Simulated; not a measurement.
# BGeO (quartet): one geometry, many settings at a displaced geometry (v1)

Aim: run BGeO (quartet) at one geometry under a spread of methods and options, and see what each costs and gives.

Program: an electronic-structure code, Gaussian basis. Level of theory: the settings change from run to run. These are calculated values, not measurements.

18 further runs of the same task are left out: 4 that didn't finish, 14 set aside as unsound or not needed.

**1. The geometry**

The geometry is a PBE0/def2-TZVP stationary point (not a proven minimum) with its atoms shifted at random (size 0.040 Å). No spin-orbit coupling is included. The filled d shell of Ge may be among the frozen orbitals whatever the setting's name suggests; the logs give the count.

3 atoms, charge 0, spin multiplicity 4.

Atoms are counted from 1 here; the program's logs count them from 0.

Bond lengths: Ge1–B2 1.986 Å, B2–O3 1.253 Å. Angles: Ge1–B2–O3 176.1°.

**2. CCSDT on UHF/STO-3G**

Contents of in.yaml:

```yaml
crystal:
  periodic: [false, false, false]
  atoms:
    - {symbol: Ge, position_ang: [-0.015433, -0.009008, 1.740740]}
    - {symbol: B, position_ang: [-0.016266, -0.025151, -0.245013]}
    - {symbol: O, position_ang: [0.031698, 0.034159, -1.495727]}
basis:
  gaussian: {orbitals: STO-3G}
magnetization: {spin_polarized: true, initial_magnetization: 3}
correlation: {method: ccsdt, electrons: valence}
```

Run with:

```bash
dft run in.yaml --threads 1 --pin off --events-out ev --progress --plain --max-ram 2393MiB
```

Log:

```text
Functional definition: HF
  name "HF"
  cite "Fock, Z. Phys. 61, 126 (1930) doi:10.1007/BF01340294"
  parent pbe
  exchange = exact_x
  correlation = 0
383 factors; integrals over basis functions are off by at most 5.0e-8 eV
mean field evaluation 1: about -58497.6115 eV, gradient 2.0e1 eV
mean field evaluation 2: about -58497.6413 eV, gradient 2.0e1 eV
mean field evaluation 4: about -58501.3695 eV, gradient 3.5e0 eV
mean field evaluation 8: about -58501.9091 eV, gradient 1.2e-1 eV
mean field evaluation 16: about -58498.7692 eV, gradient 2.1e1 eV
mean field evaluation 32: about -58499.1863 eV, gradient 6.8e-2 eV
mean field evaluation 64: about -58494.3476 eV, gradient 2.7e0 eV
mean field evaluation 96: about -58499.1851 eV, gradient 9.5e-4 eV
mean field evaluation 128: about -58496.6300 eV, gradient 4.9e-1 eV
mean field evaluation 160: about -58495.8835 eV, gradient 5.0e-2 eV
mean field evaluation 192: about -58494.9345 eV, gradient 5.3e0 eV
mean field evaluation 224: about -58499.1843 eV, gradient 2.3e-1 eV
mean field -58501.90719912 eV, -2149.9054355509 hartree, gradient 2.9e-6 eV, S^2 3.798014; 5 other end points of the search recorded, 0 dependent functions left out
determinant -58501.90719912 eV, -2149.9054355509 hartree, with singles and doubles -58505.81947598 eV, -2150.0492090737 hartree
determinant -58499.18509851 eV, -2149.8054001984 hartree, with singles and doubles -58501.83150598 eV, -2149.9026538792 hartree
determinant -58499.18482768 eV, -2149.8053902456 hartree, with singles and doubles -58501.82588341 eV, -2149.9024472534 hartree
determinant -58499.17861838 eV, -2149.8051620582 hartree, with singles and doubles -58501.85305085 eV, -2149.9034456386 hartree
11 core orbitals not correlated: weight in the atoms' cores, before any rotation towards them, 1.000 or more for the frozen orbitals, at most 0.000 for the correlated occupied ones
reference -58501.90719912 eV, -2149.9054355509 hartree; 13, 10 occupied and 4, 7 virtual orbitals, 383 factors
second order -3.62650640 eV of doubles, -0.00000000 eV of singles
cycle   1  -3.44292314 eV  change    1.8e-1 eV  update   1.5e-1
cycle   2  -3.89327534 eV  change   -4.5e-1 eV  update   9.7e-2
cycle   3  -4.16603291 eV  change   -2.7e-1 eV  update   3.3e-2
cycle   4  -4.21325773 eV  change   -4.7e-2 eV  update   1.7e-2
cycle   5  -4.21315638 eV  change    1.0e-4 eV  update   1.0e-2
cycle   6  -4.21862591 eV  change   -5.5e-3 eV  update   3.5e-3
cycle   7  -4.22255191 eV  change   -3.9e-3 eV  update   2.3e-3
cycle   8  -4.22240350 eV  change    1.5e-4 eV  update   1.8e-3
cycle   9  -4.22147025 eV  change    9.3e-4 eV  update   1.1e-3
cycle  10  -4.22144735 eV  change    2.3e-5 eV  update   7.0e-4
cycle  11  -4.22143273 eV  change    1.5e-5 eV  update   5.5e-4
cycle  12  -4.22143603 eV  change   -3.3e-6 eV  update   6.1e-4
cycle  13  -4.22149352 eV  change   -5.7e-5 eV  update   6.2e-4
cycle  14  -4.22148208 eV  change    1.1e-5 eV  update   1.9e-4
cycle  15  -4.22147464 eV  change    7.4e-6 eV  update   5.8e-5
cycle  16  -4.22145583 eV  change    1.9e-5 eV  update   5.2e-5
cycle  17  -4.22144753 eV  change    8.3e-6 eV  update   3.7e-5
cycle  18  -4.22144618 eV  change    1.3e-6 eV  update   3.2e-5
cycle  19  -4.22144405 eV  change    2.1e-6 eV  update   2.6e-5
cycle  20  -4.22144428 eV  change   -2.2e-7 eV  update   1.3e-5
cycle  21  -4.22144584 eV  change   -1.6e-6 eV  update   5.8e-6
cycle  22  -4.22144595 eV  change   -1.1e-7 eV  update   4.1e-6
cycle  23  -4.22144590 eV  change    5.0e-8 eV  update   2.6e-6
Total energy: -58506.12864502 eV, -2150.0605708263 hartree
```

Wall time 4.9 s (1 thread of Arm Neoverse V1, shared host).

From the report: ⟨S²⟩ of the determinant 3.798 (pure quartet: 3.75); correlation -4.2214 eV; T1 0.023; largest double amplitude 0.10.

**3. BCCD on UHF/cc-pVDZ**

Edit in.yaml of step 2 so:

```diff
@@ -7,4 +7,4 @@
 basis:
-  gaussian: {orbitals: STO-3G}
+  gaussian: {orbitals: cc-pVDZ}
 magnetization: {spin_polarized: true, initial_magnetization: 3}
-correlation: {method: ccsdt, electrons: valence}
+correlation: {method: bccd, electrons: outside_noble_gas}
```

Same command.

Log:

```text
Functional definition: HF
  name "HF"
  cite "Fock, Z. Phys. 61, 126 (1930) doi:10.1007/BF01340294"
  parent pbe
  exchange = exact_x
  correlation = 0
589 factors; integrals over basis functions are off by at most 9.2e-4 eV
mean field evaluation 1: about -59175.7296 eV, gradient 2.8e1 eV
mean field evaluation 2: about -59175.7783 eV, gradient 2.8e1 eV
mean field evaluation 4: about -59180.3121 eV, gradient 4.0e0 eV
mean field evaluation 8: about -59180.7830 eV, gradient 6.9e-1 eV
mean field evaluation 16: about -59180.8057 eV, gradient 1.5e-5 eV
mean field evaluation 32: about -59173.9899 eV, gradient 2.5e1 eV
mean field evaluation 64: about -59172.1531 eV, gradient 2.3e1 eV
mean field evaluation 96: about -59178.1793 eV, gradient 1.0e1 eV
mean field evaluation 128: about -59179.0243 eV, gradient 2.3e-2 eV
mean field evaluation 160: about -59178.0834 eV, gradient 4.3e0 eV
mean field evaluation 192: about -59174.9310 eV, gradient 8.7e-1 eV
mean field evaluation 224: about -59174.3093 eV, gradient 2.7e0 eV
mean field evaluation 256: about -59175.9828 eV, gradient 2.9e-3 eV
mean field evaluation 288: about -59174.7645 eV, gradient 3.7e0 eV
mean field evaluation 320: about -59175.9531 eV, gradient 1.3e-2 eV
mean field evaluation 352: about -59175.3881 eV, gradient 6.4e-4 eV
mean field evaluation 384: about -59179.0243 eV, gradient 1.6e-2 eV
mean field evaluation 416: about -59175.9133 eV, gradient 1.7e0 eV
mean field evaluation 448: about -59175.9826 eV, gradient 3.5e-2 eV
mean field evaluation 480: about -59176.0374 eV, gradient 5.4e-1 eV
mean field evaluation 512: about -59175.3589 eV, gradient 3.5e-2 eV
mean field evaluation 544: about -59175.3881 eV, gradient 4.5e-3 eV
mean field evaluation 576: about -59174.6064 eV, gradient 6.5e-1 eV
mean field evaluation 608: about -59174.5377 eV, gradient 2.3e-1 eV
mean field evaluation 640: about -59174.2836 eV, gradient 5.1e-1 eV
mean field evaluation 672: about -59173.5820 eV, gradient 1.1e0 eV
mean field evaluation 704: about -59174.4673 eV, gradient 1.5e-2 eV
mean field evaluation 736: about -59174.4910 eV, gradient 3.2e-3 eV
mean field -59180.80572263 eV, -2174.8544961157 hartree, gradient 1.9e-6 eV, S^2 3.754592; 5 other end points of the search recorded, 0 dependent functions left out
determinant -59180.80572263 eV, -2174.8544961157 hartree, with singles and doubles -59189.41518798 eV, -2175.1708881315 hartree
determinant -59179.02590089 eV, -2174.7890888732 hartree, with singles and doubles -59186.74546450 eV, -2175.0727776035 hartree
determinant -59179.02431712 eV, -2174.7890306706 hartree, with singles and doubles -59186.74322050 eV, -2175.0726951378 hartree
determinant -59178.94635478 eV, -2174.7861656077 hartree, with singles and doubles -59186.79951181 eV, -2175.0747638053 hartree
16 core orbitals not correlated: weight in the atoms' cores, before any rotation towards them, 0.999 or more for the frozen orbitals, at most 0.000 for the correlated occupied ones
reference -59180.80572263 eV, -2174.8544961157 hartree; 8, 5 occupied and 31, 34 virtual orbitals, 589 factors
second order -8.28534094 eV of doubles, -0.00000000 eV of singles
cycle   1  -8.54932191 eV  change    6.0e-2 eV  update   2.9e-2
cycle   2  -8.55717068 eV  change   -7.8e-3 eV  update   1.3e-2
cycle   3  -8.56593391 eV  change   -8.8e-3 eV  update   4.8e-3
cycle   4  -8.55985424 eV  change    6.1e-3 eV  update   2.2e-3
cycle   5  -8.56074041 eV  change   -8.9e-4 eV  update   1.2e-3
cycle   6  -8.56132159 eV  change   -5.8e-4 eV  update   5.4e-4
cycle   7  -8.56112903 eV  change    1.9e-4 eV  update   2.1e-4
cycle   8  -8.56109406 eV  change    3.5e-5 eV  update   8.6e-5
cycle   9  -8.56112000 eV  change   -2.6e-5 eV  update   3.0e-5
cycle  10  -8.56112304 eV  change   -3.0e-6 eV  update   1.8e-5
cycle  11  -8.56111679 eV  change    6.3e-6 eV  update   7.7e-6
Total energy: -59189.36683942 eV, -2175.1691113548 hartree
```

Wall time 14 s (1 thread of Arm Neoverse V1, shared host).

From the report: ⟨S²⟩ of the determinant 3.755 (pure quartet: 3.75); correlation -8.5611 eV; largest double amplitude 0.06.

**4. CCSD on ROHF/cc-pVDZ**

Edit in.yaml of step 3 so:

```diff
@@ -8,3 +8,4 @@
   gaussian: {orbitals: cc-pVDZ}
-magnetization: {spin_polarized: true, initial_magnetization: 3}
-correlation: {method: bccd, electrons: outside_noble_gas}
+magnetization: {spin_polarized: false, initial_magnetization: 3}
+correlation: {method: ccsd, electrons: valence}
+accuracy: high
```

Launched as before.

Log:

```text
Functional definition: HF
  name "HF"
  cite "Fock, Z. Phys. 61, 126 (1930) doi:10.1007/BF01340294"
  parent pbe
  exchange = exact_x
  correlation = 0
1047 factors; integrals over basis functions are off by at most 4.4e-9 eV
mean field evaluation 1: about -59175.3952 eV, gradient 3.9e1 eV
mean field evaluation 2: about -59175.4413 eV, gradient 3.9e1 eV
mean field evaluation 4: about -59179.5644 eV, gradient 1.6e1 eV
mean field evaluation 8: about -59180.7085 eV, gradient 1.6e0 eV
mean field evaluation 16: about -59180.7547 eV, gradient 7.9e-5 eV
mean field evaluation 32: about -59169.4592 eV, gradient 3.1e1 eV
mean field evaluation 64: about -59175.8122 eV, gradient 1.7e0 eV
mean field evaluation 96: about -59173.3089 eV, gradient 1.6e1 eV
mean field evaluation 128: about -59173.9473 eV, gradient 1.9e0 eV
mean field evaluation 160: about -59173.9387 eV, gradient 3.7e0 eV
mean field evaluation 192: about -59173.8832 eV, gradient 5.2e0 eV
mean field evaluation 224: about -59172.9418 eV, gradient 3.0e0 eV
mean field evaluation 256: about -59175.1093 eV, gradient 1.6e1 eV
mean field evaluation 288: about -59178.7975 eV, gradient 1.5e0 eV
mean field evaluation 320: about -59175.6319 eV, gradient 8.0e-4 eV
mean field evaluation 352: about -59175.8215 eV, gradient 4.5e-1 eV
mean field evaluation 384: about -59175.6777 eV, gradient 5.8e-3 eV
mean field evaluation 416: about -59175.5145 eV, gradient 9.7e0 eV
mean field evaluation 448: about -59175.0427 eV, gradient 6.6e-1 eV
mean field evaluation 480: about -59176.9304 eV, gradient 9.3e0 eV
mean field evaluation 512: about -59174.3172 eV, gradient 2.7e-4 eV
mean field evaluation 544: about -59174.0758 eV, gradient 1.2e-1 eV
mean field evaluation 576: about -59173.1497 eV, gradient 1.6e-1 eV
mean field -59180.75465740 eV, -2174.8526195032 hartree, gradient 1.7e-8 eV, S^2 3.750000; 3 other end points of the search recorded, 0 dependent functions left out
mean field evaluation 608: about -59176.1541 eV, gradient 8.4e0 eV
determinant -59180.75465740 eV, -2174.8526195032 hartree, with singles and doubles -59189.87721754 eV, -2175.1878674048 hartree
determinant -59178.81502762 eV, -2174.7813394233 hartree, with singles and doubles -59187.21187302 eV, -2175.0899178002 hartree
determinant -59178.81444226 eV, -2174.7813179118 hartree, with singles and doubles -59187.21090539 eV, -2175.0898822405 hartree
11 core orbitals not correlated: weight in the atoms' cores, before any rotation towards them, 1.000 or more for the frozen orbitals, at most 0.000 for the correlated occupied ones
reference -59180.75465740 eV, -2174.8526195032 hartree; 13, 10 occupied and 31, 34 virtual orbitals, 1047 factors
second order -8.77002876 eV of doubles, -0.03551828 eV of singles
cycle   1  -9.12604948 eV  change   -3.5e-3 eV  update   2.7e-3
cycle   2  -9.12492337 eV  change    1.1e-3 eV  update   2.1e-3
cycle   3  -9.12520379 eV  change   -2.8e-4 eV  update   1.3e-3
cycle   4  -9.12650685 eV  change   -1.3e-3 eV  update   3.9e-4
cycle   5  -9.12725181 eV  change   -7.4e-4 eV  update   1.7e-4
cycle   6  -9.12722576 eV  change    2.6e-5 eV  update   4.3e-5
cycle   7  -9.12726703 eV  change   -4.1e-5 eV  update   1.9e-5
cycle   8  -9.12725089 eV  change    1.6e-5 eV  update   8.3e-6
cycle   9  -9.12724656 eV  change    4.3e-6 eV  update   3.9e-6
cycle  10  -9.12724804 eV  change   -1.5e-6 eV  update   1.8e-6
cycle  11  -9.12724868 eV  change   -6.4e-7 eV  update   8.5e-7
cycle  12  -9.12724821 eV  change    4.8e-7 eV  update   5.3e-7
cycle  13  -9.12724812 eV  change    8.8e-8 eV  update   2.7e-7
cycle  14  -9.12724811 eV  change    8.1e-9 eV  update   1.2e-7
cycle  15  -9.12724820 eV  change   -8.9e-8 eV  update   5.2e-8
cycle  16  -9.12724783 eV  change    3.7e-7 eV  update   1.0e-7
cycle  17  -9.12724789 eV  change   -6.7e-8 eV  update   3.8e-8
cycle  18  -9.12724785 eV  change    4.1e-8 eV  update   1.6e-8
cycle  19  -9.12724785 eV  change    3.5e-9 eV  update   6.2e-9
cycle  20  -9.12724785 eV  change   -1.2e-9 eV  update   2.4e-9
Total energy: -59189.88190525 eV, -2175.1880396750 hartree
```

It took 20 s on 1 thread of Arm Neoverse V1, shared host.

From the report: correlation -9.1272 eV; T1 0.025; largest double amplitude 0.06.

(Part 1 of 2 ends here.)
